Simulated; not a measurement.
# LiAs (triplet): correlated methods under varied settings at distance As1–Li2 = 1.937 Å, part 2 of 2

Gaussian basis; the settings change from run to run.

## 7. BCCD on ROHF/cc-pVTZ

in.yaml reads:

```yaml
crystal:
  periodic: [false, false, false]
  atoms:
    - {symbol: As, position_ang: [0.000000, 0.000000, 0.000000]}
    - {symbol: Li, position_ang: [0.000000, 0.000000, 1.937000]}
basis:
  gaussian: {orbitals: cc-pVTZ}
magnetization: {spin_polarized: false, initial_magnetization: 2}
correlation: {method: bccd, electrons: outside_noble_gas}
output: {forces: true}
```

Launch:

```bash
> dft run in.yaml --threads 1 --pin off --events-out ev --progress --plain --max-ram 2393MiB
```

Log:

```text
Functional definition: HF
  name "HF"
  cite "Fock, Z. Phys. 61, 126 (1930) doi:10.1007/BF01340294"
  parent pbe
  exchange = exact_x
  correlation = 0
450 factors; integrals over basis functions are off by at most 1.2e-3 eV
mean field evaluation 1: about -60998.1941 eV, gradient 7.3e0 eV
mean field evaluation 2: about -60998.2198 eV, gradient 7.4e0 eV
mean field evaluation 4: about -60998.4234 eV, gradient 9.7e-1 eV
mean field evaluation 8: about -60998.4305 eV, gradient 5.3e-3 eV
mean field evaluation 16: about -60998.4215 eV, gradient 1.1e0 eV
mean field evaluation 32: about -60998.2237 eV, gradient 5.7e-1 eV
mean field evaluation 64: about -60998.3472 eV, gradient 4.1e-1 eV
mean field evaluation 96: about -60998.2125 eV, gradient 3.0e-1 eV
mean field evaluation 128: about -60998.1813 eV, gradient 2.8e0 eV
mean field evaluation 160: about -60998.1767 eV, gradient 4.0e-1 eV
mean field evaluation 192: about -60998.2102 eV, gradient 1.2e-3 eV
mean field -60998.43047636 eV, -2241.6509737852 hartree, gradient 3.0e-6 eV, S^2 2.000000; 9 other end points of the search recorded, 0 dependent functions left out
mean field evaluation 224: about -60998.5400 eV, gradient 6.2e-2 eV
mean field evaluation 256: about -60992.5169 eV, gradient 8.3e0 eV
mean field evaluation 288: about -60998.3403 eV, gradient 2.1e-4 eV
mean field evaluation 320: about -60998.3402 eV, gradient 9.3e-3 eV
determinant -60998.43047636 eV, -2241.6509737852 hartree, with singles and doubles -61001.71000931 eV, -2241.7714943982 hartree
determinant -60998.21019382 eV, -2241.6428785512 hartree, with singles and doubles -61001.51520879 eV, -2241.7643356111 hartree
determinant -60998.43047636 eV, -2241.6509737852 hartree, with singles and doubles -61001.69338160 eV, -2241.7708833410 hartree
determinant -60998.21019382 eV, -2241.6428785512 hartree, with singles and doubles -61001.49863893 eV, -2241.7637266798 hartree
15 core orbitals not correlated: weight in the atoms' cores, before any rotation towards them, 1.000 or more for the frozen orbitals, at most 0.000 for the correlated occupied ones
reference -60998.43047636 eV, -2241.6509737852 hartree; 4, 2 occupied and 54, 56 virtual orbitals, 450 factors
second order -2.71479750 eV of doubles, -0.06533583 eV of singles
cycle   1  -3.26464140 eV  change   -1.7e-3 eV  update   1.4e-3
cycle   2  -3.26420859 eV  change    4.3e-4 eV  update   4.7e-4
cycle   3  -3.26405241 eV  change    1.6e-4 eV  update   2.1e-4
cycle   4  -3.26403964 eV  change    1.3e-5 eV  update   6.6e-5
cycle   5  -3.26404190 eV  change   -2.3e-6 eV  update   3.1e-5
cycle   6  -3.26403961 eV  change    2.3e-6 eV  update   1.5e-5
cycle   7  -3.26404023 eV  change   -6.2e-7 eV  update   7.9e-6
cycle   8  -3.26404075 eV  change   -5.2e-7 eV  update   4.1e-6
cycle   9  -3.26404013 eV  change    6.2e-7 eV  update   1.9e-6
cycle  10  -3.26403997 eV  change    1.6e-7 eV  update   7.8e-7
cycle  11  -3.26404004 eV  change   -6.8e-8 eV  update   3.6e-7
cycle  12  -3.26404010 eV  change   -6.0e-8 eV  update   1.7e-7
cycle  13  -3.26404007 eV  change    2.2e-8 eV  update   7.5e-8
the calculation of the forces begins
Total energy: -61001.69451644 eV, -2241.7709250454 hartree
Atom 0 at     0.000000     0.000000     0.000000 Å, force    -0.000000     0.000000    -5.533128 eV/Å
Atom 1 at     0.000000     0.000000     1.937000 Å, force     0.000000     0.000000     5.533128 eV/Å
Dipole moment:    -0.000000     0.000000     1.226443 e Å
```

It took 13 s on 1 thread of Arm Neoverse V1, shared host; peak memory 0.31 GiB.

From the report: correlation -3.2640 eV; largest double amplitude 0.03.

## 8. NEVPT2(4,6)/6-31G

in.yaml reads:

```yaml
crystal:
  periodic: [false, false, false]
  atoms:
    - {symbol: As, position_ang: [0.000000, 0.000000, 0.000000]}
    - {symbol: Li, position_ang: [0.000000, 0.000000, 1.937000]}
basis:
  gaussian: {orbitals: 6-31G, point_charges: [{charge: -1.00, position_ang: [3.781, 0.029, 0.058]}]}
magnetization: {spin_polarized: false, initial_magnetization: 2}
correlation: {method: sc_nevpt2, electrons: outside_noble_gas, active_space: {window: {electrons: 4, orbitals: 6}}}
output: {forces: true}
```

Launched as before.

Log:

```text
Functional definition: HF
  name "HF"
  cite "Fock, Z. Phys. 61, 126 (1930) doi:10.1007/BF01340294"
  parent pbe
  exchange = exact_x
  correlation = 0
376 factors; integrals over basis functions are off by at most 1.7e-4 eV
mean field evaluation 1: about -60987.4279 eV, gradient 5.8e0 eV
mean field evaluation 2: about -60987.5048 eV, gradient 5.9e0 eV
mean field evaluation 4: about -60987.6755 eV, gradient 9.7e-1 eV
mean field evaluation 8: about -60987.6816 eV, gradient 6.3e-3 eV
mean field evaluation 16: about -60987.6309 eV, gradient 4.5e-1 eV
mean field evaluation 32: about -60987.6324 eV, gradient 7.4e-1 eV
mean field evaluation 64: about -60987.4646 eV, gradient 5.5e-3 eV
mean field -60987.68162937 eV, -2241.2559609440 hartree, gradient 3.1e-6 eV, S^2 2.000000; 9 other end points of the search recorded, 0 dependent functions left out
reference -60987.68162937 eV, -2241.2559609440 hartree; 19, 17 occupied and 19, 21 virtual orbitals, 376 factors
state -60988.06395989 eV, -2241.2700113315 hartree
state -60988.06395989 eV, -2241.2700113315 hartree; corrected -60988.65250406 eV, -2241.2916399309 hartree
the calculation of the forces begins
Total energy: -60988.65250406 eV, -2241.2916399309 hartree
Atom 0 at     0.000000     0.000000     0.000000 Å, force    -0.301017    -0.002309    -6.082282 eV/Å
Atom 1 at     0.000000     0.000000     1.937000 Å, force     0.377925     0.002899     5.889851 eV/Å
Dipole moment:     0.418676     0.003211     0.808047 e Å
```

Run time: 2.3 s. Hardware: 1 thread of Arm Neoverse V1, shared host.

From the report: 225 determinants; active occupations 1.96, 0.99, 0.99, 0.04, 0.01, 0.01.

## 9. CASSCF(6,4)/cc-pVDZ

in.yaml reads:

```yaml
crystal:
  periodic: [false, false, false]
  atoms:
    - {symbol: As, position_ang: [0.000000, 0.000000, 0.000000]}
    - {symbol: Li, position_ang: [0.000000, 0.000000, 1.937000]}
basis:
  gaussian: {orbitals: cc-pVDZ}
magnetization: {spin_polarized: false, initial_magnetization: 2}
correlation: {active_space: {window: {electrons: 6, orbitals: 4}}}
accuracy: high
output: {forces: true}
```

The command is unchanged.

Log:

```text
Functional definition: HF
  name "HF"
  cite "Fock, Z. Phys. 61, 126 (1930) doi:10.1007/BF01340294"
  parent pbe
  exchange = exact_x
  correlation = 0
757 factors; integrals over basis functions are off by at most 4.5e-9 eV
mean field evaluation 1: about -60996.2263 eV, gradient 5.8e0 eV
mean field evaluation 2: about -60996.2592 eV, gradient 5.9e0 eV
mean field evaluation 4: about -60996.4134 eV, gradient 5.8e-1 eV
mean field evaluation 8: about -60996.4177 eV, gradient 2.7e-3 eV
mean field evaluation 16: about -60996.1407 eV, gradient 1.5e-1 eV
mean field evaluation 32: about -60996.4112 eV, gradient 2.1e-1 eV
mean field -60996.41772818 eV, -2241.5770066538 hartree, gradient 2.3e-8 eV, S^2 2.000000; 7 other end points of the search recorded, 0 dependent functions left out
reference -60996.41772818 eV, -2241.5770066538 hartree; 19, 17 occupied and 22, 24 virtual orbitals, 757 factors
state -60996.41801038 eV, -2241.5770170242 hartree
2 active orbitals were swapped for others, from the solution at -60996.41772818 eV, -2241.5770066538 hartree to that at -60996.41801038 eV, -2241.5770170242 hartree; typed "places" are swapped only where nearly empty or full, and so, without "given_window_search", are "orbital_numbers", "shells" and a window whose orbitals a file names under [Active]
the calculation of the forces begins
Total energy: -60996.41801038 eV, -2241.5770170242 hartree
Atom 0 at     0.000000     0.000000     0.000000 Å, force     0.000000     0.000000    -5.680618 eV/Å
Atom 1 at     0.000000     0.000000     1.937000 Å, force    -0.000000    -0.000000     5.680618 eV/Å
Dipole moment:    -0.000000     0.000000     1.227997 e Å
```

Wall time 9 s (1 thread of Arm Neoverse V1, shared host).

From the report: 16 determinants; active occupations 2.00, 2.00, 1.00, 1.00.

## 10. CASSCF(4,9)/6-31G

in.yaml, as its differences from that of step 9:

```diff
@@ -6,5 +6,5 @@
 basis:
-  gaussian: {orbitals: cc-pVDZ}
+  gaussian: {orbitals: 6-31G}
 magnetization: {spin_polarized: false, initial_magnetization: 2}
-correlation: {active_space: {window: {electrons: 6, orbitals: 4}}}
+correlation: {active_space: {window: {electrons: 4, orbitals: 9}}}
 accuracy: high
```

Same command.

Log:

```text
Functional definition: HF
  name "HF"
  cite "Fock, Z. Phys. 61, 126 (1930) doi:10.1007/BF01340294"
  parent pbe
  exchange = exact_x
  correlation = 0
596 factors; integrals over basis functions are off by at most 4.1e-9 eV
mean field evaluation 1: about -60987.4938 eV, gradient 6.1e0 eV
mean field evaluation 2: about -60987.5723 eV, gradient 6.3e0 eV
mean field evaluation 4: about -60987.7494 eV, gradient 9.5e-1 eV
mean field evaluation 8: about -60987.7550 eV, gradient 4.7e-3 eV
mean field evaluation 16: about -60987.4208 eV, gradient 3.4e0 eV
mean field evaluation 32: about -60987.6334 eV, gradient 7.4e-1 eV
mean field evaluation 64: about -60987.5285 eV, gradient 1.3e-5 eV
mean field -60987.75495420 eV, -2241.2586555817 hartree, gradient 4.3e-8 eV, S^2 2.000000; 9 other end points of the search recorded, 0 dependent functions left out
reference -60987.75495420 eV, -2241.2586555817 hartree; 19, 17 occupied and 19, 21 virtual orbitals, 596 factors
state -60988.17748399 eV, -2241.2741832652 hartree
the calculation of the forces begins
Total energy: -60988.17748399 eV, -2241.2741832652 hartree
Atom 0 at     0.000000     0.000000     0.000000 Å, force    -0.000000     0.000000    -6.033572 eV/Å
Atom 1 at     0.000000     0.000000     1.937000 Å, force     0.000000    -0.000000     6.033572 eV/Å
Dipole moment:     0.000000    -0.000000     1.303817 e Å
```

It took 16 s on 1 thread of Arm Neoverse V1, shared host.

From the report: 1,296 determinants; active occupations 1.98, 1.00, 1.00, 0.01, 0.01, 0.01, 0.00, 0.00, 0.00.

## 11. The runs in one table

Where basis and cores are those of an earlier FCI/cc-pVDZ run (-60999.0068 eV), and the state is the same kind, the miss against it is given.

```csv
level,correlated,functions,energy (eV),from FCI (meV),time
"CASSCF(6,4)/def2-SVPD (beside a point charge)",,50,-60989.3521,,0.99 s
"CASSCF(2,9)/cc-pVDZ",,41,-60996.5816,2425.2,4.8 s
MP2 on UHF/cc-pVDZ,all,41,-60999.2778,,2.6 s
CCSD on ROHF/cc-pVDZ,outside noble gas,41,-60998.9358,71.1,0.54 s
CCSD on UHF/cc-pVDZ,outside noble gas,41,-60998.9441,62.7,8 s
BCCD on ROHF/cc-pVTZ,outside noble gas,73,-61001.6945,,13 s
"NEVPT2(4,6)/6-31G (beside a point charge)",outside noble gas,38,-60988.6525,,2.3 s
"CASSCF(6,4)/cc-pVDZ",,41,-60996.4180,2588.8,9 s
"CASSCF(4,9)/6-31G",,38,-60988.1775,,16 s
```

## 12. What came out

What follows sums up all 2 parts.

```
quantity                         value
    runs                             9
quickest  CCSD on ROHF/cc-pVDZ, 0.54 s
 slowest       CASSCF(4,9)/6-31G, 16 s
```

What this shows: Total energies in different bases, with other cores or another treatment of relativity can't be set against each other. CASSCF(4,9)/6-31G took 30 times as long as CCSD on ROHF/cc-pVDZ; the jobs differ in more than the method. Among the correlated runs with a miss given, it spans +63 to +71 meV. Hartree-Fock, CASSCF and CASCI lack dynamic correlation by design.
